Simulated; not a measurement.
# LiCNO: energy over the lattice constants a and c, part 3 of 4

A grid of calculations on LiCNO (R3m, No. 160; 4 atoms in the cell), to see where the energy is lowest and how it rises around there.

DFT LDA, scalar-relativistic, plane waves, PAW. The steps go on from the part before.

## Step 5: The zero of the map

File input.yaml:

```yaml
crystal:
  lattice:
    - [1.5644655744, 0.9032446205, 4.6861117175]
    - [-1.5644655744, 0.9032446205, 4.6861117175]
    - [0.0, -1.806489241, 4.6861117175]
  atoms:
    - { symbol: Li, position: [0.0044935223, 0.0044935223, 0.0044935223] }
    - { symbol: C, position: [0.497791382, 0.497791382, 0.497791382] }
    - { symbol: "N", position: [0.413681784, 0.413681784, 0.413681784] }
    - { symbol: O, position: [0.5840333117, 0.5840333117, 0.5840333117] }
basis:
  ecutwfc: 520.0
kpoints:
  mp_grid: { grid: [9, 9, 9] }
hamiltonian:
  xc: lda
scf:
  occupations: { method: gaussian, width: 0.05 }
output:
  forces: true
  stress: true
  eigenvalues: true
```

The run is started by

```sh
> dft run input.yaml --threads 1 --pin off --max-ram 2048MiB --backend cpu --events-out ev --progress --plain --runs-dir out
```

What it wrote (excerpt; [...] marks lines left out):

```text
Warning: RAYON_NUM_THREADS=1 ignored (pool sized by the plan → 1); use --threads N
[...]
Pseudopotentials: kind: paw
Pseudopotential: Li, paw, valence charge 3, recommended cutoff 420 eV (normal), Li.paw
Pseudopotential: C, paw, valence charge 4, recommended cutoff 420 eV (normal), C.paw
Pseudopotential: N, paw, valence charge 5, recommended cutoff 420 eV (normal), N.paw
Pseudopotential: O, paw, valence charge 6, recommended cutoff 420 eV (normal), O.paw
[...]
  atom   3  N     -0.00000000    -0.00000000     0.00022272
  atom   4  O      0.00000000     0.00000000     0.00132414
[...]
--- Stress (GPa, compression-positive) ---
        0.004871       0.000000       0.000000
        0.000000       0.004871       0.000000
        0.000000       0.000000      -0.002974
  P = ⅓ Tr σ = 0.0023 GPa (0.023 kbar)
--- Band table (eV; the first three rows and the last of 85) ---
  k-point 0: bands = ["-39.4702", "-18.7932", "-13.9707", "-5.2318", "-1.5550", "-1.5550", "-1.0698", "2.2846", "2.2846", "7.0666", "10.4390", "10.4390", "11.9049"]
[...]
```

Run time: 2.4 s. Hardware: 1 thread of Intel Xeon 6975P-C (Granite Rapids), shared host; peak memory 0.42 GiB.

## Step 6: Plan of the scan

The energy is mapped over the lattice constants a and c of the conventional cell.

First coordinate, lattice constant a (and b): 11 values from 3.035 to 3.223 Å. Second coordinate, lattice constant c: 11 values from 12.934 to 15.183 Å.

Nothing else is relaxed (fractional coordinates fixed). Energies count from the relaxed crystal. Points are written as (first, second).

Below, 8 of the grid's runs; all are launched alike.

## Step 7: Point (3.223 Å, 12.934 Å)

input.yaml: that of step 5 with these lines changed.

```diff
@@ -2,5 +2,5 @@
   lattice:
-    - [1.5644655744, 0.9032446205, 4.6861117175]
-    - [-1.5644655744, 0.9032446205, 4.6861117175]
-    - [0.0, -1.806489241, 4.6861117175]
+    - [1.6114, 0.9303422238, 4.3112333333]
+    - [-1.6114, 0.9303422238, 4.3112333333]
+    - [0.0, -1.8606844475, 4.3112333333]
   atoms:
@@ -22 +22,5 @@
   eigenvalues: true
+  write_density: true
+  write_potential: true
+  elf: true
+  volumetric_format: npy
```

The run is started by

```sh
> dft run input.yaml --threads 1 --pin off --max-ram 2048MiB --backend cpu --events-out ev --progress --plain --runs-dir out
```

What it wrote:

```text
Warning: RAYON_NUM_THREADS=1 ignored (pool sized by the plan → 1); use --threads N
basis.fft_grid_basis auto: the FFT boxes are laid along the combinations [[1, -1, 0], [0, 1, 0], [0, -1, 1]] of the cell's own vectors, 3.223, 4.696 and 3.223 Å long. The dense box has 24×36×24 points. Along the cell's own vectors, as sized, it would have 36×36×36, 2.25 times as many. Of the 6 symmetry operations that the crystal satisfies within crystal.symmetry.tolerance (time reversal apart; of a slab, those that keep its plane) the dense box along the cell's own vectors carries 6, and the one as laid loses 4 of those. basis.fft_grid_basis: typed keeps the cell's own vectors: state it where this run's energies or levels are differenced outside the engine with another run's, or held beside a run that keeps those vectors. Those combinations have planes normal to reciprocal vector 3, as the cell's own vectors have. Each planar average written beside output.write_density, output.write_potential has a row for each plane of the box: 24. The volumetric files lie along those combinations, not along the cell's own vectors: a cube or XSF file states them, and fields.json those of NumPy files.
Engine: dft, x86_64-unknown-linux-gnu
Pseudopotentials: kind: paw
Pseudopotential: Li, paw, valence charge 3, recommended cutoff 420 eV (normal), Li.paw
Pseudopotential: C, paw, valence charge 4, recommended cutoff 420 eV (normal), C.paw
Pseudopotential: N, paw, valence charge 5, recommended cutoff 420 eV (normal), N.paw
Pseudopotential: O, paw, valence charge 6, recommended cutoff 420 eV (normal), O.paw
Functional definition: SPW92
  exchange = slater_x
  correlation = pw_c
Crystal: 4 atoms, lattice volume = 38.779 Å³
Basis set: ecut = 520 eV, 1025 PW (Γ), FFT grids on a1−a2, a2, −a2+a3
Bands: 13, of which v1, the nominal top of the filled ones, is band 9 counted from 1 (8 counted from 0)
Symmetry: 6 space group operations
Space group: R3m (ITA 160), of the structure as read, at distance tolerance 3.4e-5 Å
k-points: 85 of 729 (time reversal used)
Non-local potential: Li, projectors of the file, l = 0: 3, l = 1: 2, l = 2: 1
Non-local potential: C, projectors of the file, l = 0: 2, l = 1: 2, l = 2: 1
Non-local potential: N, projectors of the file, l = 0: 2, l = 1: 2, l = 2: 1
Non-local potential: O, projectors of the file, l = 0: 2, l = 1: 2, l = 2: 1
PAW form: soft (Blöchl's): semilocal exchange-correlation on the pseudo side does not see the compensation charge
PAW frozen core: C, regenerated for the run's functional, and the local potential with it (the file was generated under x = pbe(κ = 0.804, μ = 0.2195149727645171), c = pbe(β = 0.06672455060314922))
PAW frozen core: N, regenerated for the run's functional, and the local potential with it (the file was generated under x = pbe(κ = 0.804, μ = 0.2195149727645171), c = pbe(β = 0.06672455060314922))
PAW frozen core: O, regenerated for the run's functional, and the local potential with it (the file was generated under x = pbe(κ = 0.804, μ = 0.2195149727645171), c = pbe(β = 0.06672455060314922))
PAW one-centre angular grid: Li, 110 points (default); XC on 64 Gauss nodes
PAW one-centre angular grid: C, 110 points (default); XC on 64 Gauss nodes
PAW one-centre angular grid: N, 110 points (default); XC on 64 Gauss nodes
PAW one-centre angular grid: O, 110 points (default); XC on 64 Gauss nodes
Initial density: superposition of atomic densities (neutral atoms: chi_scale 0, normalization atom), corrected by the library's trained network
Initial wavefunctions: pseudopotential atomic-orbital guess
Functional: x = slater, c = lda
SCF iter   1: F=—  HF=-1374.002916 eV  |F-HF|=—  |Δ(HF+E_count)|=         —  Δρ=1.35e-2  dr2=5.53e-2  ethr=1.77e-3  ⟨swp⟩=5.4  Hψ=6242  notcnv=0
preconditioner: auto → none  [insulator: Δε(μ)=4.723 eV  Ē_g=16.697 eV  σ=0.050 eV  W_gap=1.00  n_scr=8 (ndim 8)  ℏωp=23.9 eV  f_vac=0.015  D(μ)=0.00/eV (n_scr^D=0)  ε∞_Penn≈3.0]
SCF iter   2: F=—  HF=-1373.985135 eV  |F-HF|=—  |Δ(HF+E_count)|=   1.78e-2  Δρ=6.22e-3  dr2=7.49e-3  ethr=3.07e-4  ⟨swp⟩=2.3  Hψ=2740  notcnv=0
SCF iter   3: F=—  HF=-1373.982371 eV  |F-HF|=—  |Δ(HF+E_count)|=   2.76e-3  Δρ=2.30e-3  dr2=1.10e-3  ethr=4.16e-5  ⟨swp⟩=2.0  Hψ=2122  notcnv=0
SCF iter   4: F=—  HF=-1373.982002 eV  |F-HF|=—  |Δ(HF+E_count)|=   3.69e-4  Δρ=1.02e-3  dr2=3.23e-4  ethr=6.09e-6  ⟨swp⟩=2.0  Hψ=1843  notcnv=0
SCF iter   5: F=—  HF=-1373.981901 eV  |F-HF|=—  |Δ(HF+E_count)|=   1.01e-4  Δρ=2.88e-4  dr2=2.91e-5  ethr=1.80e-6  ⟨swp⟩=2.3  Hψ=1713  notcnv=0
SCF iter   6: F=—  HF=-1373.981892 eV  |F-HF|=—  |Δ(HF+E_count)|=   8.86e-6  Δρ=7.76e-5  dr2=8.59e-7  ethr=1.62e-7  ⟨swp⟩=2.2  Hψ=1865  notcnv=0
SCF iter   7: F=-1373.981892 eV  HF=-1373.981892 eV  |F-HF|=1.13e-9  |Δ(HF+E_count)|=   1.26e-7  Δρ=1.01e-5  dr2=1.20e-8  ethr=5.56e-10  ⟨swp⟩=9.9  Hψ=8124  notcnv=0
SCF 1 converged in 7 iterations: F = -1373.981892 eV  dr2 = 1.20e-8
SCF converged after 7 iterations
Free energy (F): -1373.981892 eV
Harris-Foulkes:  -1373.981892 eV  (|F-HF|=1.13e-9)
Internal energy: -1373.981892 eV  (E = F + TS)
E sigma→0 (E₀):  -1373.981892 eV
Fermi energy:    4.823447 eV
--- Per-component energies (eV) ---
  E_band       = -164.629827
  E_kinetic    = 428.341789
  E_local      = -1008.190357  (includes V_loc(G=0)·N_el)
  E_nonlocal   = 101.174643
  E_hartree    = 318.201054
  E_xc         = -189.594067
  E_vxc        = -241.411760  (∫ρ·V_xc dr)
  E_paw        = -379.913913  (= ΣΔE_a)
  E_vpaw       = -80.947310  (= ΣTr[D̂ρ^β])
  E_aug_tail   = 0.000733  (compensation charges beyond the density's cutoff)
  E_ewald      = -644.241572
  E_core_change = 0.239798  (= ΣΔE_core)
  E_smearing   = -0.000000  (= −TS)
  E_closure    = 0.000000  (closes the sum)
  Σ components = -1373.981892   (vs F -1373.981892, Δ=0.00e0)
--- Forces (eV/Å), atoms counted from 1 ---
  atom   1  Li     0.00000000     0.00000000     0.09139382
  atom   2  C      0.00000000     0.00000000     2.78662386
  atom   3  N     -0.00000000    -0.00000000   -13.55590298
  atom   4  O      0.00000000     0.00000000    10.67812267
  max |Σ_I F_I| component: 2.37e-4 eV/Å
--- Stress (GPa, compression-positive) ---
       -2.397536       0.000000       0.000000
        0.000000      -2.397536       0.000000
        0.000000       0.000000     118.777785
  P = ⅓ Tr σ = 37.9942 GPa (379.942 kbar)
--- Band table (eV; the first three rows and the last of 85) ---
  k-point 0: bands = ["-39.3080", "-19.8091", "-14.5223", "-4.8649", "-2.5625", "-2.5625", "-0.4022", "2.1308", "2.1308", "7.4165", "11.9887", "12.0053", "12.0053"]
  k-point 1: bands = ["-39.3067", "-19.7849", "-14.4905", "-4.8227", "-2.8062", "-2.6000", "-0.3970", "1.9017", "2.0439", "7.8451", "11.7017", "12.0241", "12.4016"]
  k-point 2: bands = ["-39.3034", "-19.7232", "-14.4073", "-4.7145", "-3.3714", "-2.6930", "-0.4076", "1.4134", "1.8319", "8.8681", "11.0135", "12.0693", "13.3837"]
  k-point 84: bands = ["-39.3066", "-19.7659", "-14.5651", "-4.4726", "-2.9027", "-2.6924", "-0.8721", "2.2083", "2.3231", "7.7253", "11.3413", "11.6449", "14.0449"]
```

It took 3.5 s on 1 thread of Intel Xeon 6975P-C (Granite Rapids), shared host; peak memory 0.42 GiB.

Axes a, b and c in the maps are those of this run's conventional cell (a, b, c = 3.223, 3.223, 12.934 Å).

Density in a lattice plane of the grid's cell (edges 3.22 and 12.93 Å, at 0.000 of the third edge), which holds Li and C and N and O.

Ten even steps from ' ' (0.02 e/Å³) to '@' (9.13 e/Å³):
```
            
            
            
            
            
            
            
##::      ::
++..      ..
::..      ..
==..      ..
==..      ..
            
            
            
            
            
            
            
@@..      ..
```
Columns run along the first of these edges and rows up along the second, over one cell in 6 and 20 even steps from the bottom left corner. Atoms in the plane (fractional): Li at (1.00, 0.00), C at (1.00, 0.50), N at (1.00, 0.41), O at (0.00, 0.58).

ELF in the same plane.

Values, 12 rows by 6 columns:
```
0.01 0.08 0.52 0.67 0.51 0.08
0.01 0.04 0.29 0.44 0.28 0.04
0.01 0.11 0.58 0.73 0.58 0.12
0.40 0.17 0.04 0.07 0.04 0.17
0.23 0.79 0.51 0.02 0.51 0.79
0.00 0.47 0.29 0.01 0.29 0.47
0.04 0.71 0.56 0.03 0.56 0.71
0.78 0.49 0.05 0.02 0.05 0.50
0.01 0.06 0.52 0.72 0.53 0.06
0.01 0.04 0.29 0.43 0.29 0.04
0.02 0.12 0.58 0.69 0.58 0.12
1.00 0.41 0.04 0.05 0.04 0.41
```
Columns run along the first of these edges and rows up along the second, over one cell in 6 and 12 even steps from the bottom left corner. Atoms in the plane (fractional): Li at (1.00, 0.00), C at (1.00, 0.50), N at (1.00, 0.41), O at (0.00, 0.58).

Both are smooth fields of the valence electrons: close to the nuclei they are not physical.

The highest ELF values outside the cores: 0.92 beside N, off the lines to its neighbours, 0.7 Å from N; 0.87 in the shell around O, 0.7 Å from O; 0.87 beside O, off the lines to its neighbours, 0.6 Å from O.

On the map this point reads 288 meV/atom.

## Step 8: Point (3.073 Å, 14.283 Å)

input.yaml: that of step 7 with these lines changed.

```diff
@@ -2,5 +2,5 @@
   lattice:
-    - [1.6114, 0.9303422238, 4.3112333333]
-    - [-1.6114, 0.9303422238, 4.3112333333]
-    - [0.0, -1.8606844475, 4.3112333333]
+    - [1.5363, 0.8869832186, 4.7611]
+    - [-1.5363, 0.8869832186, 4.7611]
+    - [0.0, -1.7739664371, 4.7611]
   atoms:
@@ -22,5 +22 @@
   eigenvalues: true
-  write_density: true
-  write_potential: true
-  elf: true
-  volumetric_format: npy
```

The run is started by

```sh
> dft run input.yaml --threads 1 --pin off --max-ram 2048MiB --backend cpu --events-out ev --progress --plain --runs-dir out
```

What it wrote (excerpt; [...] marks lines left out):

```text
[...]
SCF converged after 6 iterations
Free energy (F): -1375.090089 eV
[...]
E sigma→0 (E₀):  -1375.090089 eV
Fermi energy:    4.995093 eV
[...]
--- Forces (eV/Å), atoms counted from 1 ---
  atom   1  Li    -0.00000000    -0.00000000    -0.05276070
  atom   2  C      0.00000000    -0.00000000    -0.48337887
  atom   3  N      0.00000000     0.00000000     1.99840150
  atom   4  O      0.00000000    -0.00000000    -1.46232841
[...]
--- Stress (GPa, compression-positive) ---
        2.036591       0.000000       0.000000
        0.000000       2.036591      -0.000000
        0.000000      -0.000000     -18.428224
  P = ⅓ Tr σ = -4.7850 GPa (-47.850 kbar)
--- Band table (eV; the first three rows and the last of 85) ---
  k-point 0: bands = ["-39.2404", "-18.4220", "-13.6860", "-5.1517", "-1.0926", "-1.0926", "-1.0199", "2.5979", "2.5979", "7.2482", "10.4345", "10.4345", "12.2746"]
[...]
```

Wall time 2.4 s (1 thread of Intel Xeon 6975P-C (Granite Rapids), shared host); peak memory 0.42 GiB.

Energy on the map's scale: 11 meV/atom.

## Step 9: Point (3.185 Å, 14.058 Å)

input.yaml: that of step 8 with these lines changed.

```diff
@@ -2,5 +2,5 @@
   lattice:
-    - [1.5363, 0.8869832186, 4.7611]
-    - [-1.5363, 0.8869832186, 4.7611]
-    - [0.0, -1.7739664371, 4.7611]
+    - [1.59265, 0.9195169062, 4.6861117175]
+    - [-1.59265, 0.9195169062, 4.6861117175]
+    - [0.0, -1.8390338124, 4.6861117175]
   atoms:
```

The run is started by

```sh
> dft run input.yaml --threads 1 --pin off --max-ram 2048MiB --backend cpu --events-out ev --progress --plain --runs-dir out
```

What it wrote (excerpt; [...] marks lines left out):

```text
[...]
SCF converged after 6 iterations
Free energy (F): -1375.127116 eV
[...]
E sigma→0 (E₀):  -1375.127116 eV
Fermi energy:    4.382369 eV
[...]
--- Forces (eV/Å), atoms counted from 1 ---
  atom   1  Li     0.00000000    -0.00000000     0.04285360
  atom   2  C      0.00000000    -0.00000000     0.07442858
  atom   3  N     -0.00000000     0.00000000    -0.16112230
  atom   4  O     -0.00000000    -0.00000000     0.04379409
[...]
--- Stress (GPa, compression-positive) ---
       -1.649836       0.000000       0.000000
        0.000000      -1.649836       0.000000
        0.000000       0.000000       0.025349
  P = ⅓ Tr σ = -1.0914 GPa (-10.914 kbar)
--- Band table (eV; the first three rows and the last of 85) ---
  k-point 0: bands = ["-39.8651", "-19.0302", "-14.2102", "-5.4280", "-1.9182", "-1.9182", "-1.3061", "1.9204", "1.9204", "6.6813", "10.0710", "10.0710", "11.4143"]
[...]
```

It took 2.5 s on 1 thread of Intel Xeon 6975P-C (Granite Rapids), shared host; peak memory 0.42 GiB.

That is 1.9 meV/atom from the zero.

[end of part 3 of 4]
